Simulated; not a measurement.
# C₆H₁₅ClO₃Sn: single points with varied inputs

How do the results and run time of C₆H₁₅ClO₃Sn respond when the settings are drawn wide?

Program: an electronic-structure code, Gaussian basis. Level of theory: the settings change from run to run. These are calculated values, not measurements.

### 1 The geometry

The structure was relaxed beforehand with PBE0-D4 in a triple-zeta def2 set. Sn takes a core potential in def2 sets; no spin-orbit term is included.

SMILES `CC[O][Sn]([Cl])([O]CC)[O]CC`, 26 atoms, charge 0, spin multiplicity 1.

Atoms are counted from 1 here; the program's logs count them from 0.

Bond lengths: C1–C2 1.508 Å, C1–H12 1.092 Å, C1–H13 1.092 Å, C1–H14 1.093 Å, C2–O3 1.421 Å, C2–H15 1.098 Å, C2–H16 1.099 Å, O3–Sn4 1.935 Å, Sn4–Cl5 2.306 Å, Sn4–O6 1.935 Å, Sn4–O9 1.946 Å, O6–C7 1.421 Å, C7–C8 1.508 Å, C7–H17 1.099 Å, C7–H18 1.098 Å, C8–H19 1.092 Å, C8–H20 1.092 Å, C8–H21 1.093 Å and more. Angles: C2–C1–H12 110.4°, C2–C1–H13 110.5°, C2–C1–H14 110.3°, H12–C1–H13 108.4°, H12–C1–H14 108.6°, H13–C1–H14 108.6°, C1–C2–O3 108.3°, C1–C2–H15 110.1°, C1–C2–H16 110.1°, O3–C2–H15 110.5°, O3–C2–H16 110.5°, H15–C2–H16 107.3°, C2–O3–Sn4 119.6°, O3–Sn4–Cl5 111.7°, O3–Sn4–O6 105.3°, O3–Sn4–O9 111.5°, Cl5–Sn4–O6 111.7°, Cl5–Sn4–O9 105.2° and more.

As a file:

```tsv
atom	x (Å)	y (Å)	z (Å)
C1	-1.6695	0.9010	3.7644
C2	-1.0004	-0.1010	2.8573
O3	-0.2929	0.6101	1.8504
Sn4	0.7089	-0.3667	0.5130
Cl5	2.1910	-1.8505	1.4710
O6	1.6206	0.9851	-0.5298
C7	2.5323	0.5916	-1.5470
C8	3.0994	1.8360	-2.1828
O9	-0.4582	-1.4580	-0.5975
C10	-1.4982	-0.8244	-1.3294
C11	-2.2508	-1.8809	-2.0995
H12	-0.9256	1.5500	4.2302
H13	-2.3646	1.5251	3.1993
H14	-2.2254	0.3869	4.5526
H15	-0.3145	-0.7335	3.4360
H16	-1.7527	-0.7623	2.4060
H17	2.0243	-0.0209	-2.3043
H18	3.3419	-0.0173	-1.1236
H19	3.6213	2.4406	-1.4387
H20	2.3021	2.4407	-2.6193
H21	3.8063	1.5696	-2.9728
H22	-2.1819	-0.2947	-0.6519
H23	-1.0855	-0.0774	-2.0215
H24	-2.6794	-2.6177	-1.4174
H25	-3.0610	-1.4272	-2.6761
H26	-1.5819	-2.4002	-2.7886
```

### 2 PBEsol/x2c-TZVPPall

Set apart from the defaults: high accuracy.

File in.yaml:

```yaml
crystal:
  periodic: [false, false, false]
  atoms:
    - {symbol: C, position_ang: [-1.669492, 0.901037, 3.764374]}
    - {symbol: C, position_ang: [-1.000442, -0.100986, 2.857291]}
    - {symbol: O, position_ang: [-0.292865, 0.610120, 1.850352]}
    - {symbol: Sn, position_ang: [0.708871, -0.366684, 0.513015]}
    - {symbol: Cl, position_ang: [2.191034, -1.850468, 1.471028]}
    - {symbol: O, position_ang: [1.620647, 0.985064, -0.529846]}
    - {symbol: C, position_ang: [2.532254, 0.591638, -1.546952]}
    - {symbol: C, position_ang: [3.099447, 1.835996, -2.182837]}
    - {symbol: O, position_ang: [-0.458215, -1.457958, -0.597488]}
    - {symbol: C, position_ang: [-1.498179, -0.824438, -1.329449]}
    - {symbol: C, position_ang: [-2.250753, -1.880935, -2.099485]}
    - {symbol: H, position_ang: [-0.925617, 1.550043, 4.230183]}
    - {symbol: H, position_ang: [-2.364585, 1.525084, 3.199304]}
    - {symbol: H, position_ang: [-2.225385, 0.386887, 4.552632]}
    - {symbol: H, position_ang: [-0.314529, -0.733513, 3.436050]}
    - {symbol: H, position_ang: [-1.752675, -0.762346, 2.405988]}
    - {symbol: H, position_ang: [2.024284, -0.020944, -2.304337]}
    - {symbol: H, position_ang: [3.341877, -0.017322, -1.123615]}
    - {symbol: H, position_ang: [3.621267, 2.440596, -1.438727]}
    - {symbol: H, position_ang: [2.302138, 2.440681, -2.619348]}
    - {symbol: H, position_ang: [3.806345, 1.569574, -2.972793]}
    - {symbol: H, position_ang: [-2.181880, -0.294678, -0.651910]}
    - {symbol: H, position_ang: [-1.085514, -0.077448, -2.021455]}
    - {symbol: H, position_ang: [-2.679426, -2.617719, -1.417430]}
    - {symbol: H, position_ang: [-3.061010, -1.427216, -2.676077]}
    - {symbol: H, position_ang: [-1.581892, -2.400165, -2.788570]}
basis:
  gaussian: {orbitals: x2c-TZVPPall}
hamiltonian: {xc: {name: PBEsol}}
accuracy: high
```

On the command line:

```
dft run in.yaml --threads 11 --pin off --events-out ev --progress --plain --max-ram 174080MiB --backend cuda --devices 0, --max-vram 75GiB
```

What it wrote:

```text
Functional definition: PBEsol
  name "PBEsol"
  cite "Perdew et al., Phys. Rev. Lett. 100, 136406 (2008) doi:10.1103/PhysRevLett.100.136406"
  cite "Perdew, Burke & Ernzerhof, Phys. Rev. Lett. 77, 3865 (1996) doi:10.1103/PhysRevLett.77.3865"
  parent pbesol
  exchange = pbesol_x
  correlation = pbesol_c
10809 factors; integrals over basis functions are off by at most 3.3e-7 eV
mean field evaluation 1: about -193045.4988 eV, gradient 1.3e2 eV
mean field evaluation 2: about -192919.3896 eV, gradient 2.7e2 eV
mean field evaluation 4: about -193080.6466 eV, gradient 2.6e1 eV
mean field evaluation 8: about -193081.9077 eV, gradient 3.2e-1 eV
mean field evaluation 16: about -193081.9114 eV, gradient 3.2e-3 eV
mean field -193081.91141042 eV, -7095.6293687130 hartree, gradient 7.6e-8 eV, S^2 0.000000; 0 other end points of the search recorded, 0 dependent functions left out
reference -193081.91141710 eV, -7095.6293689584 hartree; 71, 71 occupied and 520, 520 virtual orbitals, 10809 factors
Total energy: -193081.91141710 eV, -7095.6293689584 hartree
Relativity: scalar
```

Wall time 11 s (1 × H100 with 11 threads of AMD EPYC 7R13, shared host); peak host memory 2.8 GiB.

### 3 r2SCAN50/def2-SVPD

Options: multiplicity 3, coordinates scaled by 1.05, density fitting with def2-universal-jkfit, D4 dispersion, high accuracy.

File in.yaml:

```yaml
crystal:
  periodic: [false, false, false]
  atoms:
    - {symbol: C, position_ang: [-1.752967, 0.946089, 3.952592]}
    - {symbol: C, position_ang: [-1.050464, -0.106035, 3.000156]}
    - {symbol: O, position_ang: [-0.307508, 0.640626, 1.942870]}
    - {symbol: Sn, position_ang: [0.744315, -0.385018, 0.538666]}
    - {symbol: Cl, position_ang: [2.300586, -1.942992, 1.544579]}
    - {symbol: O, position_ang: [1.701679, 1.034317, -0.556339]}
    - {symbol: C, position_ang: [2.658866, 0.621220, -1.624300]}
    - {symbol: C, position_ang: [3.254420, 1.927795, -2.291979]}
    - {symbol: O, position_ang: [-0.481126, -1.530856, -0.627362]}
    - {symbol: C, position_ang: [-1.573088, -0.865659, -1.395921]}
    - {symbol: C, position_ang: [-2.363291, -1.974982, -2.204460]}
    - {symbol: H, position_ang: [-0.971898, 1.627545, 4.441692]}
    - {symbol: H, position_ang: [-2.482815, 1.601338, 3.359270]}
    - {symbol: H, position_ang: [-2.336655, 0.406231, 4.780263]}
    - {symbol: H, position_ang: [-0.330255, -0.770189, 3.607853]}
    - {symbol: H, position_ang: [-1.840309, -0.800463, 2.526288]}
    - {symbol: H, position_ang: [2.125498, -0.021991, -2.419553]}
    - {symbol: H, position_ang: [3.508970, -0.018188, -1.179795]}
    - {symbol: H, position_ang: [3.802331, 2.562626, -1.510663]}
    - {symbol: H, position_ang: [2.417245, 2.562715, -2.750316]}
    - {symbol: H, position_ang: [3.996662, 1.648053, -3.121433]}
    - {symbol: H, position_ang: [-2.290974, -0.309412, -0.684506]}
    - {symbol: H, position_ang: [-1.139790, -0.081321, -2.122528]}
    - {symbol: H, position_ang: [-2.813397, -2.748605, -1.488301]}
    - {symbol: H, position_ang: [-3.214060, -1.498577, -2.809881]}
    - {symbol: H, position_ang: [-1.660987, -2.520173, -2.927999]}
basis:
  gaussian: {orbitals: def2-SVPD, fitting: {mean_field: def2-universal-jkfit}}
magnetization: {spin_polarized: true, initial_magnetization: 2}
hamiltonian: {xc: {name: r2SCAN50}, dispersion: d4}
accuracy: high
output: {forces: true}
```

Same command.

What it wrote, cut to the lines that bear on the results:

```text
Functional definition: r2SCAN50
  name "r2SCAN50"
  cite "Bursch, Neugebauer, Ehlert & Grimme, J. Chem. Phys. 156, 134105 (2022) doi:10.1063/5.0086040"
  cite "Furness, Kaplan, Ning, Perdew & Sun, J. Phys. Chem. Lett. 11, 8208 (2020) doi:10.1021/acs.jpclett.0c02405"
  cite "Furness, Kaplan, Ning, Perdew & Sun, J. Phys. Chem. Lett. 11, 9248 (2020) doi:10.1021/acs.jpclett.0c03077"
  parent r2scan
[...]
1297 factors; integrals over basis functions are off by at most 2.8e-1 eV
[...]
mean field -30935.50047464 eV, -1136.8586736077 hartree, gradient 1.8e-8 eV, S^2 2.021045; 2 other end points of the search recorded, 0 dependent functions left out
[...]
reference -30935.50048051 eV, -1136.8586738235 hartree; 58, 56 occupied and 310, 312 virtual orbitals, 1297 factors
Total energy: -30935.72891931 eV, -1136.8670687946 hartree
[...]
Atom 16 at     2.125498    -0.021991    -2.419553 Å, force     0.392612     0.859393     1.651398 eV/Å
Atom 17 at     3.508970    -0.018188    -1.179795 Å, force    -1.688509     0.835798    -0.221637 eV/Å
Atom 18 at     3.802331     2.562626    -1.510663 Å, force    -0.843233    -1.031345    -1.195638 eV/Å
Atom 19 at     2.417245     2.562715    -2.750316 Å, force     1.283296    -1.027791     0.706835 eV/Å
Atom 20 at     3.996662     1.648053    -3.121433 Å, force    -1.169866     0.338615     1.312810 eV/Å
Atom 21 at    -2.290974    -0.309412    -0.684506 Å, force     1.154690    -0.910687    -1.051345 eV/Å
Atom 22 at    -1.139790    -0.081321    -2.122528 Å, force    -0.615834    -1.226927     1.050248 eV/Å
Atom 23 at    -2.813397    -2.748605    -1.488301 Å, force     0.735416     1.232803    -1.056277 eV/Å
Atom 24 at    -3.214060    -1.498577    -2.809881 Å, force     1.288411    -0.672975     0.928176 eV/Å
Atom 25 at    -1.660987    -2.520173    -2.927999 Å, force    -1.038529     0.858356     1.138724 eV/Å
Dipole moment:     0.375768     0.825568    -1.137430 e Å
```

Run time: 7 s. Hardware: 1 × H100 with 11 threads of AMD EPYC 7R13, shared host.

Largest force 6.221 eV/Å, dipole 6.99 D, ⟨S²⟩ 2.021.

### 4 revPBE/def2-TZVPP

Options: D3(BJ) with three-body dispersion.

File in.yaml:

```yaml
crystal:
  periodic: [false, false, false]
  atoms:
    - {symbol: C, position_ang: [-1.669492, 0.901037, 3.764374]}
    - {symbol: C, position_ang: [-1.000442, -0.100986, 2.857291]}
    - {symbol: O, position_ang: [-0.292865, 0.610120, 1.850352]}
    - {symbol: Sn, position_ang: [0.708871, -0.366684, 0.513015]}
    - {symbol: Cl, position_ang: [2.191034, -1.850468, 1.471028]}
    - {symbol: O, position_ang: [1.620647, 0.985064, -0.529846]}
    - {symbol: C, position_ang: [2.532254, 0.591638, -1.546952]}
    - {symbol: C, position_ang: [3.099447, 1.835996, -2.182837]}
    - {symbol: O, position_ang: [-0.458215, -1.457958, -0.597488]}
    - {symbol: C, position_ang: [-1.498179, -0.824438, -1.329449]}
    - {symbol: C, position_ang: [-2.250753, -1.880935, -2.099485]}
    - {symbol: H, position_ang: [-0.925617, 1.550043, 4.230183]}
    - {symbol: H, position_ang: [-2.364585, 1.525084, 3.199304]}
    - {symbol: H, position_ang: [-2.225385, 0.386887, 4.552632]}
    - {symbol: H, position_ang: [-0.314529, -0.733513, 3.436050]}
    - {symbol: H, position_ang: [-1.752675, -0.762346, 2.405988]}
    - {symbol: H, position_ang: [2.024284, -0.020944, -2.304337]}
    - {symbol: H, position_ang: [3.341877, -0.017322, -1.123615]}
    - {symbol: H, position_ang: [3.621267, 2.440596, -1.438727]}
    - {symbol: H, position_ang: [2.302138, 2.440681, -2.619348]}
    - {symbol: H, position_ang: [3.806345, 1.569574, -2.972793]}
    - {symbol: H, position_ang: [-2.181880, -0.294678, -0.651910]}
    - {symbol: H, position_ang: [-1.085514, -0.077448, -2.021455]}
    - {symbol: H, position_ang: [-2.679426, -2.617719, -1.417430]}
    - {symbol: H, position_ang: [-3.061010, -1.427216, -2.676077]}
    - {symbol: H, position_ang: [-1.581892, -2.400165, -2.788570]}
basis:
  gaussian: {orbitals: def2-TZVPP}
hamiltonian: {xc: {name: revPBE}, dispersion: d3bjatm}
output: {forces: true}
```

Launched as before.

What it wrote, cut to the lines that bear on the results:

```text
Functional definition: revPBE
  name "revPBE"
  cite "Zhang & Yang, Phys. Rev. Lett. 80, 890 (1998) doi:10.1103/PhysRevLett.80.890"
  cite "Perdew, Burke & Ernzerhof, Phys. Rev. Lett. 77, 3865 (1996) doi:10.1103/PhysRevLett.77.3865"
[...]
3100 factors; their error is unknown
[...]
mean field -30964.51715266 eV, -1137.9250168567 hartree, gradient 4.7e-5 eV, S^2 0.000000; 0 other end points of the search recorded, 0 dependent functions left out
[...]
reference -30964.51725167 eV, -1137.9250204952 hartree; 57, 57 occupied and 524, 524 virtual orbitals, 3100 factors
Total energy: -30966.02315558 eV, -1137.9803614432 hartree
Atom 0 at    -1.669492     0.901037     3.764374 Å, force    -0.088202     0.131598     0.117699 eV/Å
Atom 1 at    -1.000442    -0.100986     2.857291 Å, force    -0.115666    -0.354052     0.178048 eV/Å
[...]
Atom 16 at     2.024284    -0.020944    -2.304337 Å, force    -0.097161    -0.150356    -0.181307 eV/Å
Atom 17 at     3.341877    -0.017322    -1.123615 Å, force     0.186933    -0.146203     0.075196 eV/Å
Atom 18 at     3.621267     2.440596    -1.438727 Å, force     0.119504     0.138486     0.150277 eV/Å
Atom 19 at     2.302138     2.440681    -2.619348 Å, force    -0.162785     0.138987    -0.102640 eV/Å
Atom 20 at     3.806345     1.569574    -2.972793 Å, force     0.151491    -0.052226    -0.169588 eV/Å
Atom 21 at    -2.181880    -0.294678    -0.651910 Å, force    -0.167126     0.134609     0.138064 eV/Å
Atom 22 at    -1.085514    -0.077448    -2.021455 Å, force     0.073702     0.182405    -0.162719 eV/Å
Atom 23 at    -2.679426    -2.617719    -1.417430 Å, force    -0.101457    -0.164262     0.137050 eV/Å
Atom 24 at    -3.061010    -1.427216    -2.676077 Å, force    -0.174930     0.092875    -0.125323 eV/Å
Atom 25 at    -1.581892    -2.400165    -2.788570 Å, force     0.133312    -0.117759    -0.156234 eV/Å
Dipole moment:    -0.242609     0.062023    -0.184498 e Å
```

It took 2.8 s on 1 × H100 with 11 threads of AMD EPYC 7R13, shared host.

Largest force 0.830 eV/Å, dipole 1.49 D.

### 5 revPBE/ANO-RCC-VTZP

Set apart from the defaults: multiplicity 3, D3(BJ) with three-body dispersion, high accuracy.

in.yaml, as its differences from that of step 4:

```diff
@@ -30,4 +30,5 @@
 basis:
-  gaussian: {orbitals: def2-TZVPP}
+  gaussian: {orbitals: ANO-RCC-VTZP}
+magnetization: {spin_polarized: true, initial_magnetization: 2}
 hamiltonian: {xc: {name: revPBE}, dispersion: d3bjatm}
-output: {forces: true}
+accuracy: high
```

The command is unchanged.

What it wrote, cut to the lines that bear on the results:

```text
Functional definition: revPBE
  name "revPBE"
  cite "Zhang & Yang, Phys. Rev. Lett. 80, 890 (1998) doi:10.1103/PhysRevLett.80.890"
  cite "Perdew, Burke & Ernzerhof, Phys. Rev. Lett. 77, 3865 (1996) doi:10.1103/PhysRevLett.77.3865"
[...]
11337 factors; integrals over basis functions are off by at most 4.9e-9 eV
[...]
mean field -193241.14114473 eV, -7101.4809535187 hartree, gradient 2.2e-8 eV, S^2 2.002825; 10 other end points of the search recorded, 0 dependent functions left out
reference -193241.14115963 eV, -7101.4809540663 hartree; 72, 70 occupied and 510, 512 virtual orbitals, 11337 factors
Total energy: -193242.64706354 eV, -7101.5362950143 hartree
Relativity: scalar
```

Run time: 76 s. Hardware: 1 × H100 with 11 threads of AMD EPYC 7R13, shared host; peak host memory 3.5 GiB.

⟨S²⟩ 2.003.

### 6 wB97X/def2-mTZVP

Set apart from the defaults: atoms shaken by 0.03 Å, relativity set to scalar.

File in.yaml:

```yaml
crystal:
  periodic: [false, false, false]
  atoms:
    - {symbol: C, position_ang: [-1.639291, 0.908463, 3.774639]}
    - {symbol: C, position_ang: [-0.999868, -0.064150, 2.891490]}
    - {symbol: O, position_ang: [-0.300736, 0.586078, 1.840437]}
    - {symbol: Sn, position_ang: [0.730327, -0.402760, 0.518008]}
    - {symbol: Cl, position_ang: [2.193666, -1.827389, 1.517863]}
    - {symbol: O, position_ang: [1.596495, 0.968890, -0.559277]}
    - {symbol: C, position_ang: [2.487403, 0.621600, -1.545736]}
    - {symbol: C, position_ang: [3.094216, 1.874645, -2.180499]}
    - {symbol: O, position_ang: [-0.459185, -1.459713, -0.638859]}
    - {symbol: C, position_ang: [-1.525372, -0.819309, -1.358605]}
    - {symbol: C, position_ang: [-2.309243, -1.818067, -2.083196]}
    - {symbol: H, position_ang: [-0.910077, 1.592515, 4.244003]}
    - {symbol: H, position_ang: [-2.337420, 1.516286, 3.234773]}
    - {symbol: H, position_ang: [-2.230459, 0.389769, 4.554012]}
    - {symbol: H, position_ang: [-0.312894, -0.685785, 3.427418]}
    - {symbol: H, position_ang: [-1.791358, -0.809192, 2.374462]}
    - {symbol: H, position_ang: [2.045606, -0.007034, -2.354182]}
    - {symbol: H, position_ang: [3.317613, -0.044694, -1.111358]}
    - {symbol: H, position_ang: [3.571251, 2.468399, -1.466195]}
    - {symbol: H, position_ang: [2.292741, 2.435513, -2.654104]}
    - {symbol: H, position_ang: [3.742263, 1.536741, -3.022969]}
    - {symbol: H, position_ang: [-2.185109, -0.261420, -0.653801]}
    - {symbol: H, position_ang: [-1.075937, -0.117197, -2.034236]}
    - {symbol: H, position_ang: [-2.611016, -2.592587, -1.405101]}
    - {symbol: H, position_ang: [-3.094553, -1.413178, -2.706913]}
    - {symbol: H, position_ang: [-1.619227, -2.362451, -2.817087]}
basis:
  gaussian: {orbitals: def2-mTZVP}
hamiltonian: {xc: {name: wB97X}, pseudopotentials: {relativity: scalar}}
output: {forces: true}
```

The command is unchanged.

What it wrote, cut to the lines that bear on the results:

```text
Functional definition: wB97X
  name "wB97X"
  cite "Chai & Head-Gordon, J. Chem. Phys. 128, 084106 (2008) doi:10.1063/1.2834918"
  cite "Becke, J. Chem. Phys. 107, 8554 (1997) doi:10.1063/1.475007"
[...]
  # The coefficients of nought are those of the uniform gas.
[...]
      + exact_x_lr(omega)
[...]
      + integral(e_c_pw_opposite_spin*poly(b97_u_opposite, 1, cos1, cos2, cos3, cos4))
2849 factors; integrals over basis functions are off by at most 9.9e-4 eV
809 factors; integrals over basis functions are off by at most 6.3e-6 eV
[...]
mean field -31006.17506927 eV, -1139.4559170555 hartree, gradient 1.5e-5 eV, S^2 0.000000; 0 other end points of the search recorded, 0 dependent functions left out
[...]
reference -31006.17500801 eV, -1139.4559148042 hartree; 57, 57 occupied and 232, 232 virtual orbitals, 2849 factors
Total energy: -31006.17500801 eV, -1139.4559148042 hartree
[...]
Atom 16 at     2.045606    -0.007034    -2.354182 Å, force    -0.117200     0.361937     0.391712 eV/Å
Atom 17 at     3.317613    -0.044694    -1.111358 Å, force    -0.764014     0.898888    -0.531242 eV/Å
Atom 18 at     3.571251     2.468399    -1.466195 Å, force     1.021573     0.948837     0.989946 eV/Å
Atom 19 at     2.292741     2.435513    -2.654104 Å, force    -0.152562     0.257246     0.097759 eV/Å
Atom 20 at     3.742263     1.536741    -3.022969 Å, force    -0.018657     0.430230     0.784491 eV/Å
Atom 21 at    -2.185109    -0.261420    -0.653801 Å, force     0.398879    -0.164824    -0.295829 eV/Å
Atom 22 at    -1.075937    -0.117197    -2.034236 Å, force     0.087731     0.688856    -0.510336 eV/Å
Atom 23 at    -2.611016    -2.592587    -1.405101 Å, force    -0.759557    -0.313127     0.319089 eV/Å
Atom 24 at    -3.094553    -1.413178    -2.706913 Å, force    -0.465493     0.188100     0.271861 eV/Å
Atom 25 at    -1.619227    -2.362451    -2.817087 Å, force    -0.766007     0.699410     0.868889 eV/Å
Dipole moment:    -0.230352     0.022635    -0.104372 e Å
```

It took 4 s on 1 × H100 with 11 threads of AMD EPYC 7R13, shared host.

Largest force 3.713 eV/Å, dipole 1.22 D.

### 7 PBE0-DH/def2-SVP

Set apart from the defaults: atoms shaken by 0.03 Å, finite nuclei.

File in.yaml:

```yaml
crystal:
  periodic: [false, false, false]
  atoms:
    - {symbol: C, position_ang: [-1.630006, 0.863275, 3.733771]}
    - {symbol: C, position_ang: [-1.019466, -0.090297, 2.808036]}
    - {symbol: O, position_ang: [-0.305295, 0.657347, 1.823135]}
    - {symbol: Sn, position_ang: [0.691104, -0.397399, 0.529963]}
    - {symbol: Cl, position_ang: [2.244382, -1.846358, 1.451850]}
    - {symbol: O, position_ang: [1.653808, 0.952250, -0.605277]}
    - {symbol: C, position_ang: [2.542084, 0.606488, -1.561712]}
    - {symbol: C, position_ang: [3.158816, 1.808392, -2.166377]}
    - {symbol: O, position_ang: [-0.476937, -1.426941, -0.555814]}
    - {symbol: C, position_ang: [-1.498965, -0.803579, -1.348573]}
    - {symbol: C, position_ang: [-2.236922, -1.819142, -2.141870]}
    - {symbol: H, position_ang: [-0.965565, 1.518849, 4.193876]}
    - {symbol: H, position_ang: [-2.413103, 1.547508, 3.200603]}
    - {symbol: H, position_ang: [-2.222874, 0.384877, 4.571725]}
    - {symbol: H, position_ang: [-0.256686, -0.782018, 3.454249]}
    - {symbol: H, position_ang: [-1.782022, -0.727956, 2.396456]}
    - {symbol: H, position_ang: [1.998952, -0.023256, -2.314012]}
    - {symbol: H, position_ang: [3.371991, -0.028570, -1.160548]}
    - {symbol: H, position_ang: [3.595310, 2.453748, -1.426190]}
    - {symbol: H, position_ang: [2.269266, 2.444668, -2.641077]}
    - {symbol: H, position_ang: [3.790677, 1.562267, -2.940960]}
    - {symbol: H, position_ang: [-2.140770, -0.302633, -0.638636]}
    - {symbol: H, position_ang: [-1.152112, -0.072381, -2.009183]}
    - {symbol: H, position_ang: [-2.679154, -2.615584, -1.446874]}
    - {symbol: H, position_ang: [-3.054306, -1.434312, -2.710381]}
    - {symbol: H, position_ang: [-1.585453, -2.407545, -2.814408]}
basis:
  gaussian: {orbitals: def2-SVP, nuclear_model: gaussian}
hamiltonian: {xc: {name: PBE0-DH}}
```

On the command line:

```
dft run in.yaml --threads 11 --pin off --events-out ev --progress --plain --max-ram 174080MiB --backend cpu
```

What it wrote, cut to the lines that bear on the results:

```text
Functional definition: PBE0-DH
  name "PBE0-DH"
  cite "Brémond & Adamo, J. Chem. Phys. 135, 024106 (2011) doi:10.1063/1.3604569"
  cite "Perdew, Burke & Ernzerhof, Phys. Rev. Lett. 77, 3865 (1996) doi:10.1103/PhysRevLett.77.3865"
[...]
2535 factors; integrals over basis functions are off by at most 1.2e-3 eV
[...]
mean field -30919.73805573 eV, -1136.2794153970 hartree, gradient 2.2e-6 eV, S^2 0.000000; 0 other end points of the search recorded, 0 dependent functions left out
18 core orbitals not correlated: weight in the atoms' cores, before any rotation towards them, 1.000 or more for the frozen orbitals, at most 0.000 for the correlated occupied ones
reference -30919.73808593 eV, -1136.2794165066 hartree; 39, 39 occupied and 188, 188 virtual orbitals, 2535 factors
second order -55.90857922 eV of doubles, -0.00000000 eV of singles
Total energy: -30926.72665833 eV, -1136.5362418054 hartree
```

Run time: 4.4 s. Hardware: 11 threads of AMD EPYC 7R13, shared host.

(Part 1 of 2 ends here.)
